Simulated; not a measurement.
# Hf2S: tests of the settings

The task, for Hf2S: relax the cell with several choices of dispersion correction.

Program: an electronic-structure code. Level of theory: DFT r2SCAN, scalar-relativistic, plane waves, PAW for the base; runs at other levels say so in their headings and inputs. These are calculated values, not measurements.

1 further run of the same task is left out (set aside as unsound or not needed). Runs told in other sessions of the task aren't counted.

### Step 1. Starting point

It takes space group P6_3/mmc (No. 194, hexagonal). The conventional cell has a = 3.374 Å, b = 3.374 Å, c = 11.717 Å, α = 90.00°, β = 90.00°, γ = 120.00°. Around Hf (site symmetry 3m) lie 3 S at 2.62 Å. S (site symmetry -6m2) has 6 Hf at 2.62 Å in its first shell of neighbours.

As a file:

```
CELL_PARAMETERS angstrom
3.37427 0.00000 0.00000
-1.68714 2.92221 0.00000
0.00000 0.00000 11.71741
ATOMIC_POSITIONS crystal
Hf 0.66667 0.33333 0.89981
Hf 0.33333 0.66667 0.39981
Hf 0.66667 0.33333 0.60019
Hf 0.33333 0.66667 0.10019
S 0.00000 0.00000 0.75000
S 0.00000 0.00000 0.25000
```

The structure comes from the Materials Project (structure only); it is used as listed.

### Step 2. The base input

input.yaml reads:

```yaml
crystal:
  lattice:
    - [3.3742737662, 0.0, 0.0]
    - [-1.6871368831, 2.9222068008, 0.0]
    - [0.0, 0.0, 11.71740703]
  atoms:
    - { symbol: Hf, position: [0.66666667, 0.33333333, 0.89981164] }
    - { symbol: Hf, position: [0.33333333, 0.66666667, 0.39981164] }
    - { symbol: Hf, position: [0.66666667, 0.33333333, 0.60018836] }
    - { symbol: Hf, position: [0.33333333, 0.66666667, 0.10018836] }
    - { symbol: S, position: [0.0, 0.0, 0.75] }
    - { symbol: S, position: [0.0, 0.0, 0.25] }
basis:
  ecutwfc: 500
kpoints:
  mp_grid: { grid: [12, 12, 4] }
hamiltonian:
  xc: r2scan
scf:
  occupations: { method: gaussian, width: 0.1 }
output:
  forces: true
  stress: true
  eigenvalues: true
  populations: true
  write_density: true
  write_potential: true
  elf: true
  volumetric_format: npy
```


### Step 3. Relaxing with dispersion correction D3(BJ)

input.yaml reads:

```yaml
crystal:
  lattice:
    - [3.3742737662, 0.0, 0.0]
    - [-1.6871368831, 2.9222068008, 0.0]
    - [0.0, 0.0, 11.71740703]
  atoms:
    - { symbol: Hf, position: [0.6666666667, 0.3333333333, 0.89981164] }
    - { symbol: Hf, position: [0.3333333333, 0.6666666667, 0.39981164] }
    - { symbol: Hf, position: [0.6666666667, 0.3333333333, 0.60018836] }
    - { symbol: Hf, position: [0.3333333333, 0.6666666667, 0.10018836] }
    - { symbol: S, position: [0.0, 0.0, 0.75] }
    - { symbol: S, position: [0.0, 0.0, 0.25] }
basis:
  ecutwfc: 500
kpoints:
  mp_grid: { grid: [12, 12, 4] }
hamiltonian:
  xc: r2scan
  dispersion: d3bj
scf:
  occupations: { method: gaussian, width: 0.1 }
output:
  forces: true
  stress: true
  eigenvalues: true
relax:
  adjacent_minimum: "off"
  f_tol: 0.01
  max_steps: 60
  cell: { stress_tol: 0.05 }
```

Launch:

```
dft run input.yaml --threads 1 --pin off --max-ram 2560MiB --backend cpu --events-out ev --progress --plain --runs-dir out
```

What it wrote:

```text
Warning: the engine holds no damping parameters fitted to this dispersion correction and functional, so the run takes those fitted to r2scan beside the three-body term, which d3bj leaves out (hamiltonian.dispersion, under Limitations)
Warning: RAYON_NUM_THREADS=1 ignored (pool sized by the plan → 1); use --threads N
Engine: dft, aarch64-unknown-linux-gnu
Pseudopotentials: kind: paw
Pseudopotential: Hf, paw, valence charge 26, recommended cutoff 500 eV (meta_gga), Hf.paw
Pseudopotential: S, paw, valence charge 6, recommended cutoff 500 eV (meta_gga), S.paw
Functional definition: r2SCAN
  parameter k0 = 0.174
  parameter k1 = 0.065
  parameter a1 = 4.9479
  exchange = r2scan_x(k0 = k0, k1 = k1, a1 = a1)
  correlation = r2scan_c
Crystal: 6 atoms, lattice volume = 115.537 Å³
Basis set: ecut = 500 eV, 2923 PW (Γ), exchange–correlation on 100×100×360 points (64 copies of the dense FFT grid, shifted against one another)
Bands: 70, of which v1, the nominal top of the filled ones, is band 58 counted from 1 (57 counted from 0)
Symmetry: 24 space group operations
Space group: P63/mmc (ITA 194), of the structure as read, at distance tolerance 4.9e-5 Å
k-points: 57 of 576
Non-local potential: Hf, projectors of the file, l = 0: 3, l = 1: 2, l = 2: 2, l = 3: 3
Non-local potential: S, projectors of the file, l = 0: 2, l = 1: 2, l = 2: 2
PAW form: soft (Blöchl's): semilocal exchange-correlation on the pseudo side does not see the compensation charge
PAW frozen core: Hf, regenerated for the run's functional (the file was generated under x = pbe(κ = 0.804, μ = 0.2195149727645171), c = pbe(β = 0.06672455060314922))
PAW frozen core: S, regenerated for the run's functional (the file was generated under x = pbe(κ = 0.804, μ = 0.2195149727645171), c = pbe(β = 0.06672455060314922))
PAW one-centre angular grid: Hf, 974 points (default); XC on 160 Gauss nodes
PAW one-centre angular grid: S, 302 points (default); XC on 160 Gauss nodes
Initial density: superposition of atomic densities (neutral atoms: chi_scale 0, normalization atom), corrected by the library's trained network
Initial wavefunctions: pseudopotential atomic-orbital guess
Functional: x = r2scan, c = r2scan; τ floored in thin density (d = 2e-4 eV/Å³)
SCF iter   1: F=—  HF=-64752.104722 eV  |F-HF|=—  |Δ(HF+E_count)|=         —  Δρ=9.13e-3  dr2=1.14e-1  dr2_τ=1.14e-1  ethr=1.77e-3  ⟨swp⟩=5.1  Hψ=12961  notcnv=0  defer=12
preconditioner: auto → Kerker (q_TF=auto, 2.730 Å⁻¹)  [metal: Δε(μ)=0.008 eV  Ē_g=17.995 eV  σ=0.100 eV  W_gap=0.05  n_scr=52 (ndim 8)  ℏωp=35.9 eV  f_vac=0.000  D(μ)=2.72/eV (n_scr^D=6)]
SCF iter   2: F=—  HF=-64752.194615 eV  |F-HF|=—  |Δ(HF+E_count)|=   8.99e-2  Δρ=5.39e-3  dr2=5.03e-2  dr2_τ=4.28e-3  ethr=9.80e-5  ⟨swp⟩=2.0  Hψ=8307  notcnv=0  defer=300
SCF iter   3: F=—  HF=-64752.193153 eV  |F-HF|=—  |Δ(HF+E_count)|=   1.46e-3  Δρ=4.09e-3  dr2=3.42e-2  dr2_τ=7.08e-4  ethr=4.33e-5  ⟨swp⟩=2.0  Hψ=5286  notcnv=0  defer=300
SCF iter   4: F=—  HF=-64752.193990 eV  |F-HF|=—  |Δ(HF+E_count)|=   8.37e-4  Δρ=9.65e-4  dr2=4.70e-3  dr2_τ=9.06e-5  ethr=2.94e-5  ⟨swp⟩=2.0  Hψ=6084  notcnv=0  defer=300
SCF iter   5: F=—  HF=-64752.193591 eV  |F-HF|=—  |Δ(HF+E_count)|=   3.99e-4  Δρ=3.62e-4  dr2=6.74e-4  dr2_τ=7.38e-6  ethr=4.05e-6  ⟨swp⟩=2.0  Hψ=4351  notcnv=0  defer=300
SCF iter   6: F=—  HF=-64752.193529 eV  |F-HF|=—  |Δ(HF+E_count)|=   6.26e-5  Δρ=9.85e-5  dr2=1.88e-5  dr2_τ=3.57e-7  ethr=5.81e-7  ⟨swp⟩=2.0  Hψ=6085  notcnv=0  defer=300
SCF iter   7: F=—  HF=-64752.193539 eV  |F-HF|=—  |Δ(HF+E_count)|=   9.90e-6  Δρ=2.91e-5  dr2=1.20e-6  dr2_τ=2.76e-8  ethr=1.62e-8  ⟨swp⟩=2.0  Hψ=6692  notcnv=0  defer=300
SCF iter   8: F=-64752.193539 eV  HF=-64752.193539 eV  |F-HF|=1.20e-8  |Δ(HF+E_count)|=   7.66e-7  Δρ=8.23e-6  dr2=9.90e-8  dr2_τ=3.81e-9  ethr=8.62e-11  ⟨swp⟩=8.2  Hψ=21012  notcnv=0
SCF 1 converged in 8 iterations: F = -64752.193539 eV  dr2 = 9.90e-8
relax step   1: F+E_penalty+E_count = -64752.19353932 eV  Δ(F+E_penalty+E_count) = +0.000e0 eV  max|allowed force component| = 1.107e-2 eV/Å  Δτ_max = 0.0000 Å  P = -0.919 GPa  Ω = 115.537 Å³  (8 SCF iters, dr2 threshold 1.00e-7 eV, accepted)
[... 15 lines left out ...]
relax step   2: F+E_penalty+E_count = -64752.16030448 eV  Δ(F+E_penalty+E_count) = +3.323e-2 eV  max|allowed force component| = 2.774e-1 eV/Å  Δτ_max = 0.0190 Å  P = +3.291 GPa  Ω = 112.235 Å³  energy of the carried Pulay correction = +4.027e-4 eV  (8 SCF iters, dr2 threshold 6.00e-7 eV, rejected (line search))
[... 16 lines left out ...]
relax step   3: F+E_penalty+E_count = -64752.19571436 eV  Δ(F+E_penalty+E_count) = -2.175e-3 eV  max|allowed force component| = 2.464e-2 eV/Å  Δτ_max = 0.0016 Å  P = -0.160 GPa  Ω = 114.880 Å³  energy of the carried Pulay correction = +7.929e-5 eV  (11 SCF iters, accepted)
[... 9 lines left out ...]
relax step   4: F+E_penalty+E_count = -64752.19592447 eV  Δ(F+E_penalty+E_count) = -2.101e-4 eV  max|allowed force component| = 1.068e-2 eV/Å  Δτ_max = 0.0014 Å  P = -0.059 GPa  Ω = 114.814 Å³  energy of the carried Pulay correction = +8.723e-5 eV  (5 SCF iters, dr2 threshold 2.17e-7 eV, accepted)
[... 10 lines left out ...]
relax step   5: F+E_penalty+E_count = -64752.19595531 eV  Δ(F+E_penalty+E_count) = -3.084e-5 eV  max|allowed force component| = 1.382e-3 eV/Å  Δτ_max = 0.0009 Å  P = -0.001 GPa  Ω = 114.767 Å³  energy of the carried Pulay correction = +9.295e-5 eV  (6 SCF iters, dr2 threshold 9.13e-9 eV, accepted)
[... 10 lines left out ...]
relax step   6: F+E_penalty+E_count = -64752.19586513 eV  Δ(F+E_penalty+E_count) = +9.019e-5 eV  max|allowed force component| = 1.434e-3 eV/Å  Δτ_max = 0.0000 Å  P = -0.002 GPa  Ω = 114.767 Å³  stress off target by 7.44e-3 GPa  SCF on the basis re-selected at this cell (its energy is not comparable with the rows above)  (5 SCF iters)
basis re-selected at this cell: Δ(F+E_penalty+E_count) = +9.019e-5 eV, ΔP = -0.001 GPa vs the last step (what re-selecting the basis moved, of the pressure what is left beyond the Pulay correction that the steps carried, after the strain that the cell walked since its last selection, with what the two solves' SCF thresholds leave and, on support functions, any second-order correction that the steps lacked; it is no measure of the basis error at this ecutwfc). This SCF's stress stands 7.44e-3 GPa from its target on what of the cell is left free (relax.cell.stress_tol is 5.00e-2 GPa) and its largest allowed force component is 1.43e-3 eV/Å (relax.f_tol is 1.00e-2 eV/Å): within both
SCF converged after 5 iterations
Free energy (F): -64752.195865 eV
Harris-Foulkes:  -64752.195865 eV  (|F-HF|=7.28e-12)
Internal energy: -64752.182279 eV  (E = F + TS)
E sigma→0 (E₀):  -64752.189072 eV
Entropy (-TS):   -0.013586 eV (-2.264 meV/atom)
Fermi energy:    18.723602 eV
--- Per-component energies (eV) ---
  E_band       = 27.365265
  E_kinetic    = 1914.966657
  E_local      = -22198.126186  (includes V_loc(G=0)·N_el)
  E_nonlocal   = -4939.310843
  E_hartree    = 10436.060858
  E_xc         = -1320.277209
  E_vxc        = -1365.875377  (∫ρ·V_xc dr)
  E_paw        = -29026.108176  (= ΣΔE_a)
  E_vpaw       = 5677.594147  (= ΣTr[D̂ρ^β])
  E_aug_tail   = -0.000002  (compensation charges beyond the density's cutoff)
  E_vtau       = 65.995131  (kinetic-family band-sum trace: ∫τ·v_τ [+ j·A + Jᵃ·Aᵃ] dr)
  E_ewald      = -19619.150526
  E_disp       = -1.303405  (pairwise vdW)
  E_core_change = 1.066554  (= ΣΔE_core)
  E_smearing   = -0.013586  (= −TS)
  E_closure    = -0.000000  (closes the sum)
  Σ components = -64752.195865   (vs F -64752.195865, Δ=0.00e0)
--- Forces (eV/Å), atoms counted from 1 ---
  atom   1  Hf    -0.00000000     0.00000000     0.00143351
  atom   2  Hf     0.00000000    -0.00000000     0.00143351
  atom   3  Hf    -0.00000000     0.00000000    -0.00143351
  atom   4  Hf    -0.00000000    -0.00000000    -0.00143351
  atom   5  S     -0.00000000    -0.00000000    -0.00000000
  atom   6  S      0.00000000     0.00000000     0.00000000
  max |Σ_I F_I| component: 1.39e-17 eV/Å
--- Stress (GPa, compression-positive) ---
        0.001411       0.000000       0.000000
        0.000000       0.001411      -0.000000
        0.000000      -0.000000      -0.007438
  P = ⅓ Tr σ = -0.0015 GPa (-0.015 kbar)
--- Band table (eV; the first three rows and the last of 57) ---
  k-point 0: bands = ["-45.4327", "-45.4295", "-45.3806", "-45.3774", "-13.8424", "-13.7208", "-13.3608", "-13.2822", "-13.2822", "-13.2725", "-13.2725", "-13.2272", "-13.1772", "-13.1772", "-13.1673", "-13.1673", "2.3142", "2.4378", "6.1288", "6.1361", "6.1361", "6.1414", "6.1497", "6.1497", "6.1504", "6.1504", "6.1563", "6.1563", "6.1597", "6.1625", "6.1689", "6.1803", "6.1819", "6.1819", "6.1829", "6.1837", "6.1856", "6.1856", "6.1914", "6.1914", "6.1970", "6.1970", "6.2262", "6.2263", "6.2302", "6.2303", "10.2940", "11.2714", "13.7451", "14.8651", "14.8651", "15.0504", "15.0504", "15.4201", "16.7796", "18.3638", "18.7000", "19.1338", "19.1338", "19.2367", "19.2367", "19.5435", "19.5435", "20.7355", "20.7355", "21.3513", "21.5591", "21.5591", "22.1197", "22.1197"]
[... 3 lines left out ...]
--- Relaxed structure (5 steps of the walk, 4 accepted, 1 SCFs on fresh bases) ---
  F+E_penalty+E_count = -64752.19586513 eV   max|allowed force component| = 1.434e-3 eV/Å   (the final SCF, on the basis selected at the relaxed cell)
  cell:  # Å, volume = 114.7667 Å³
    - [3.3645401347593924, 0.0, 2.2237977733788364e-34]
    - [-1.6822700673796962, 2.9137772287539523, -1.4970719596144867e-34]
    - [7.722296846312723e-34, -1.5444593692625444e-34, 11.706683149016797]
  atoms:
    - { symbol: Hf, position: [0.6666666666666667, 0.33333333333333337, 0.8997586277169416] }
    - { symbol: Hf, position: [0.33333333333333337, 0.6666666666666667, 0.3997586277169415] }
    - { symbol: Hf, position: [0.6666666666666667, 0.33333333333333337, 0.6002413722830586] }
    - { symbol: Hf, position: [0.33333333333333337, 0.6666666666666667, 0.10024137228305864] }
    - { symbol: S, position: [2.944383532992187e-34, 2.6385562555394984e-34, 0.75] }
    - { symbol: S, position: [-8.215920313496171e-35, -3.272450516410653e-35, 0.25] }
```

It took 6.5 min on 1 thread of Arm Neoverse V1, shared host; peak memory 0.87 GiB.

Relaxation path:

```
step  energy from step 1 (eV/cell)  largest force component (eV/Å)  pressure (GPa)  volume (Å³)
   1                        0.0000                          0.0111           -0.92       115.54
   2                        0.0332                          0.2774            3.29       112.23
   3                       -0.0022                          0.0246           -0.16       114.88
   4                       -0.0024                          0.0107           -0.06       114.81
   5                       -0.0024                          0.0014            0.00       114.77
   6                       -0.0023                          0.0014            0.00       114.77
```

Step 1 is the start. Step 6 repeats the geometry before it on a plane-wave basis chosen anew for that cell, so its energy need not be comparable with the rows above. Step 2 was tried and not accepted.

|  | before | after | change |
| --- | --- | --- | --- |
| a (Å) | 3.374 | 3.365 | -0.3 % |
| b (Å) | 3.374 | 3.365 | -0.3 % |
| c (Å) | 11.717 | 11.707 | -0.1 % |
| volume (Å³/atom) | 19.26 | 19.13 | -0.7 % |
| shortest distance (Å) | 2.622 | 2.617 | -0.2 % |
| space group (0.01 Å) | P6_3/mmc | P6_3/mmc | same |

Forces and stress were held to the start's 24 operations: a distortion of lower symmetry was not tested.

Read-out: -10792.0315 eV/atom at zero smearing, volume 19.13 Å³/atom and no gap on the mesh. The log warns that the dispersion damping parameters are borrowed.

[end of part 1 of 4]
